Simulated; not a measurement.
# SrGaSnH: response to strain

Aim: deform SrGaSnH (zz strain of -2 %) and compute stress, forces and field gradients with LAPW, PAW and all-electron datasets made for the crystal.

Computed with an electronic-structure code (DFT LDA, scalar-relativistic, unless a step's input says otherwise).

## Step 1: The system as given

The structure is trigonal, space group P3m1 (No. 156). Conventional cell: a = 4.483 Å, b = 4.483 Å, c = 5.191 Å, α = 90.00°, β = 90.00°, γ = 120.00°. Sr (site symmetry 3m) is surrounded by 3 H at 2.61 Å. Ga (site symmetry 3m) has 1 H at 1.74 Å in its first shell of neighbours. Sn (site symmetry 3m) has 3 Ga at 2.70 Å in its first shell of neighbours. Around H (site symmetry 3m) lie 1 Ga at 1.74 Å and 3 Sr at 2.61 Å.

Coordinates:

```
Sr Ga Sn H
1.0
     4.48290    0.00000    0.00000
    -2.24145    3.88231    0.00000
     0.00000    0.00000    5.19120
Sr Ga Sn H
1 1 1 1
Cartesian
  0.0000 0.0000 0.0000
  2.2415 1.2941 3.1178
  0.0000 2.5882 2.3469
  2.2415 1.2941 4.8621
```

Atoms are numbered in the order of the input: Sr1, Ga2, Sn3, H4.

## Step 2: After the deformation

Space group P3m1 before, P3m1 after.

## Step 3: All-electron LAPW

Input file input.yaml:

```yaml
crystal:
  lattice:
    - [4.4829020427, 0.0, 0.0]
    - [-2.2414510213, 3.8823070516, 0.0]
    - [0.0, 0.0, 5.087376]
  atoms:
    - { symbol: Sr, position: [0.0, 0.0, 0.0] }
    - { symbol: Ga, position: [0.6666666667, 0.3333333333, 0.6006] }
    - { symbol: Sn, position: [0.3333333333, 0.6666666667, 0.4521] }
    - { symbol: H, position: [0.6666666667, 0.3333333333, 0.9366] }
kpoints:
  mp_grid: { grid: [7, 7, 5] }
  band_path:
    path:
      - [0.0, 0.0, 0.0]
      - [0.5, 0.0, 0.0]
      - [0.3333333333, 0.3333333333, 0.0]
      - [0.0, 0.0, 0.0]
      - [0.0, 0.0, 0.5]
      - [0.5, 0.0, 0.5]
      - [0.3333333333, 0.3333333333, 0.5]
      - [0.0, 0.0, 0.5]
      - [0.5, 0.0, 0.5]
    npoints: 5
scf:
  occupations: { method: fermi_dirac, width: 0.03 }
hamiltonian:
  xc: lda
  pseudopotentials: { kind: all_electron, lapw: { basis_error: 0.001 } }
output:
  forces: true
  stress: true
  eigenvalues: true
```

On the command line:

```
> dft run input.yaml --threads 1 --pin off --max-ram 4096MiB --backend cpu --events-out ev --progress --plain --runs-dir out
```

The program printed (excerpt; [...] marks lines left out):

```text
[...]
Pseudopotentials: kind: all_electron
Pseudopotential: Sr, LAPW, valence charge 28, Koelling and Harmon's equation, gaussian nucleus
Pseudopotential: Ga, LAPW, valence charge 21, Koelling and Harmon's equation, gaussian nucleus
Pseudopotential: Sn, LAPW, valence charge 32, Koelling and Harmon's equation, gaussian nucleus
Pseudopotential: H, LAPW, valence charge 1, Koelling and Harmon's equation, gaussian nucleus
Functional definition: SPW92
[...]
Crystal: 4 atoms, lattice volume = 88.541 Å³
Basis set: ecut = 374.4826349931366 eV, 1451 PW (Γ), exchange–correlation at level 2
Bands: 50, of which v1, the nominal top of the filled ones, is band 41 counted from 1 (40 counted from 0)
Symmetry: 6 space group operations
Space group: P3m1 (ITA 156), of the structure as read, at distance tolerance 4.5e-5 Å
k-points: 32 of 245 (time reversal used)
[...]
SCF iter   1: F=—  HF=-307206.294074 eV  |F-HF|=—  |Δ(HF+E_count)|=         —  Δρ=3.11e-2  dr2=1.03e0  ethr=1.25e-3  ⟨swp⟩=2.0  Hψ=9741  notcnv=0
[...]
the basis was enlarged: its passes take 91.2 KiB over the memory plan, 1 of 1 planned eigensolver slots
[...]
SCF iter   9: F=-307205.847408 eV  HF=-307205.847408 eV  |F-HF|=2.10e-8  |Δ(HF+E_count)|=   3.35e-8  Δρ=4.30e-6  dr2=2.13e-8  ethr=3.73e-10  ⟨swp⟩=3.0  Hψ=4493  notcnv=0
[...]
NSCF: frozen V_eff on 41 k-points
SCF converged after 9 iterations
Free energy (F): -307205.847408 eV
[...]
E sigma→0 (E₀):  -307205.847405 eV
Entropy (-TS):   -0.000006 eV (-0.002 meV/atom)
Fermi energy:    10.341746 eV
[...]
--- Forces (eV/Å), atoms counted from 1 ---
  atom   1  Sr    -0.00000000     0.00000000    -0.01760679
  atom   2  Ga    -0.00000000     0.00000000    -0.10380991
  atom   3  Sn     0.00000000    -0.00000000     0.03432918
  atom   4  H      0.00000000    -0.00000000     0.08706778
[...]
--- Stress (GPa, compression-positive) ---
       -3.894730       0.000000       0.000000
        0.000000      -3.894730      -0.000000
        0.000000      -0.000000      -2.332249
  P = ⅓ Tr σ = -3.3739 GPa (-33.739 kbar)
--- Band table (eV; the first three rows and the last of 32) ---
[...]
```

Wall time 2.3 min (1 thread of Arm Neoverse V1, shared host); peak memory 0.53 GiB.

Result: pressure -3.37 GPa; gap 0.28 eV, direct at A; largest force 0.104 eV/Å.

## Step 4: PAW with frozen cores

Input file input.yaml:

```yaml
crystal:
  lattice:
    - [4.4829020427, 0.0, 0.0]
    - [-2.2414510213, 3.8823070516, 0.0]
    - [0.0, 0.0, 5.087376]
  atoms:
    - { symbol: Sr, position: [0.0, 0.0, 0.0] }
    - { symbol: Ga, position: [0.6666666667, 0.3333333333, 0.6006] }
    - { symbol: Sn, position: [0.3333333333, 0.6666666667, 0.4521] }
    - { symbol: H, position: [0.6666666667, 0.3333333333, 0.9366] }
kpoints:
  mp_grid: { grid: [7, 7, 5] }
scf:
  occupations: { method: fermi_dirac, width: 0.03 }
hamiltonian:
  xc: lda
  pseudopotentials: { kind: paw }
output:
  forces: true
  stress: true
  eigenvalues: true
  efg: { contact_densities: true }
```

On the command line:

```
> dft run input.yaml --threads 1 --pin off --max-ram 4096MiB --backend cpu --events-out ev --progress --plain --runs-dir out
```

The program printed (excerpt; [...] marks lines left out):

```text
Sr, Sn: output.efg is read without spin–orbit coupling, which moves field gradients at and beside such atoms by some per cent and up to a factor of two; PAW files take it under magnetization.noncollinear and magnetization.spin_orbit
[...]
Pseudopotentials: kind: paw
Pseudopotential: Sr, paw, valence charge 10, recommended cutoff 420 eV (normal)
Pseudopotential: Ga, paw, valence charge 13, recommended cutoff 420 eV (normal)
Pseudopotential: Sn, paw, valence charge 14, recommended cutoff 420 eV (normal)
Pseudopotential: H, paw, valence charge 1, recommended cutoff 420 eV (normal)
[... 1 set-up line as earlier in the session ...]
[...]
Crystal: 4 atoms, lattice volume = 88.541 Å³
Basis set: ecut = 420 eV, 1763 PW (Γ)
Bands: 23, of which v1, the nominal top of the filled ones, is band 19 counted from 1 (18 counted from 0)
[... 1 set-up line as earlier in the session ...]
[...]
--- Stress (GPa, compression-positive) ---
       -3.902462       0.000000       0.000000
        0.000000      -3.902462       0.000000
        0.000000       0.000000      -2.337865
  P = ⅓ Tr σ = -3.3809 GPa (-33.809 kbar)
--- PAW observables at the nuclei: V_zz in 10²¹ V/m², potentials from the cell's mean, atoms counted from 1 ---
  atom   1  Sr V_zz =    +2.643534   η = 0.0000   by run symmetry: allowed
            electrostatic potential = -5509.086029 V   contact ρ = 399265.365131 e/Å³
  atom   2  Ga V_zz =    +1.958654   η = 0.0000   by run symmetry: allowed
            electrostatic potential = -4131.596366 V   contact ρ = 186474.743101 e/Å³
  atom   3  Sn V_zz =   -11.945342   η = 0.0000   by run symmetry: allowed
            electrostatic potential = -8171.457984 V   contact ρ = 1231441.319712 e/Å³
  atom   4  H  V_zz =    +0.453080   η = 0.0000   by run symmetry: allowed
            electrostatic potential = -43.207179 V   contact ρ = 2.591657 e/Å³
--- Band table (eV; the first three rows and the last of 32) ---
[... band rows left out ...]
[...]
```

It took 10 s on 1 thread of Arm Neoverse V1, shared host; peak memory 0.39 GiB.

In short: pressure -3.38 GPa; gap on the k mesh 0.49 eV (an odd mesh misses the zone boundary); largest force 0.104 eV/Å; Vzz Sr1 2.64 (η = 0.00), Ga2 1.96 (η = 0.00), Sn3 -11.95 (η = 0.00), H4 0.45 (η = 0.00) (10²¹ V/m²).

## Step 5: Datasets made for this crystal

input.yaml, as its differences from that of step 4:

```diff
@@ -16,3 +16,3 @@
   xc: lda
-  pseudopotentials: { kind: paw }
+  pseudopotentials: { kind: all_electron, datasets: crystal }
 output:
```

On the command line:

```
> dft run input.yaml --threads 1 --pin off --max-ram 4096MiB --backend cpu --events-out ev --progress --plain --runs-dir out
```

The program printed (excerpt; [...] marks lines left out):

```text
[...]
Sr, Sn: output.efg is read without spin–orbit coupling, which moves field gradients at and beside such atoms by some per cent and up to a factor of two; PAW files take it under magnetization.noncollinear and magnetization.spin_orbit
[...]
[... 1 set-up line as earlier in the session ...]
Pseudopotential: Sr, paw, valence charge 10, recommended cutoff 380 eV (normal), Koelling and Harmon's equation, gaussian nucleus
Pseudopotential: Ga, paw, valence charge 13, recommended cutoff 380 eV (normal), Koelling and Harmon's equation, gaussian nucleus
Pseudopotential: Sn, paw, valence charge 14, recommended cutoff 380 eV (normal), Koelling and Harmon's equation, gaussian nucleus
Pseudopotential: H, paw, valence charge 1, recommended cutoff 380 eV (normal), Koelling and Harmon's equation, gaussian nucleus
[... 1 set-up line as earlier in the session ...]
[...]
Crystal: 4 atoms, lattice volume = 88.541 Å³
[...]
--- Stress (GPa, compression-positive) ---
       -3.895736      -0.000000      -0.000000
       -0.000000      -3.895736       0.000000
        0.000000       0.000000      -2.332922
  P = ⅓ Tr σ = -3.3748 GPa (-33.748 kbar)
--- PAW observables at the nuclei: V_zz in 10²¹ V/m², potentials from the cell's mean, atoms counted from 1 ---
  atom   1  Sr V_zz =    +2.617159   η = 0.0000   by run symmetry: allowed
            electrostatic potential = -5505.006765 V   contact ρ = 399327.608622 e/Å³
  atom   2  Ga V_zz =    +1.965044   η = 0.0000   by run symmetry: allowed
            electrostatic potential = -4128.180999 V   contact ρ = 186541.321248 e/Å³
  atom   3  Sn V_zz =   -11.910212   η = 0.0000   by run symmetry: allowed
            electrostatic potential = -8167.460641 V   contact ρ = 1231323.874317 e/Å³
  atom   4  H  V_zz =    +0.436872   η = 0.0000   by run symmetry: allowed
            electrostatic potential = -43.219086 V   contact ρ = 2.596037 e/Å³
--- Band table (eV; the first three rows and the last of 32) ---
[... band rows left out ...]
[...]
```

It took 32 s on 1 thread of Arm Neoverse V1, shared host; peak memory 0.81 GiB.

This run gives: pressure -3.37 GPa; gap on the k mesh 0.49 eV (an odd mesh misses the zone boundary); largest force 0.104 eV/Å; Vzz Sr1 2.62 (η = 0.00), Ga2 1.97 (η = 0.00), Sn3 -11.91 (η = 0.00), H4 0.44 (η = 0.00) (10²¹ V/m²).

## Step 6: Stress and forces compared

Stress (GPa, compression positive):

| method | xx | yy | zz | yz | xz | xy |
| --- | --- | --- | --- | --- | --- | --- |
| LAPW | -3.89 | -3.89 | -2.33 | 0.00 | 0.00 | 0.00 |
| PAW | -3.90 | -3.90 | -2.34 | 0.00 | 0.00 | 0.00 |
| crystal datasets | -3.90 | -3.90 | -2.33 | 0.00 | 0.00 | 0.00 |

Forces (eV/Å):

| atom | LAPW x | LAPW y | LAPW z | PAW x | PAW y | PAW z | crystal datasets x | crystal datasets y | crystal datasets z |
| --- | --- | --- | --- | --- | --- | --- | --- | --- | --- |
| Sr1 | 0.000 | 0.000 | -0.018 | 0.000 | 0.000 | -0.017 | 0.000 | 0.000 | -0.018 |
| Ga2 | 0.000 | 0.000 | -0.104 | 0.000 | 0.000 | -0.104 | 0.000 | 0.000 | -0.104 |
| Sn3 | 0.000 | 0.000 | 0.034 | 0.000 | 0.000 | 0.035 | 0.000 | 0.000 | 0.034 |
| H4 | 0.000 | 0.000 | 0.087 | 0.000 | 0.000 | 0.086 | 0.000 | 0.000 | 0.088 |

```
          method  pressure (GPa)  gap on the k mesh (eV)  largest force (eV/Å)  Vzz Sr1 (10²¹ V/m²)  Vzz Ga2 (10²¹ V/m²)  Vzz Sn3 (10²¹ V/m²)  SCF cycles, by the record's count
            LAPW           -3.37                    0.49                 0.104                    –                    –                    –                                  9
             PAW           -3.38                    0.49                 0.104                 2.64                 1.96               -11.95                                  7
crystal datasets           -3.37                    0.49                 0.104                 2.62                 1.97               -11.91                                  9
```

## Step 7: Results

| quantity | value |
| --- | --- |
| pressure | LAPW -3.37, PAW -3.38, crystal datasets -3.37 GPa |
| largest shear or deviatoric stress (LAPW) | 1.04 GPa |

What this shows: The largest part of the stress beyond the pressure is 1.04 GPa in size, in the zz component; the atoms are carried along and not relaxed. No run of the undeformed cell stands beside it, so pressure and stress hold what the given cell had before the change, as far as its symmetry allows. PAW: stress within 0.01 GPa of LAPW, forces within 2 meV/Å. Crystal datasets: stress within 0.01 GPa of LAPW, forces within 1 meV/Å.
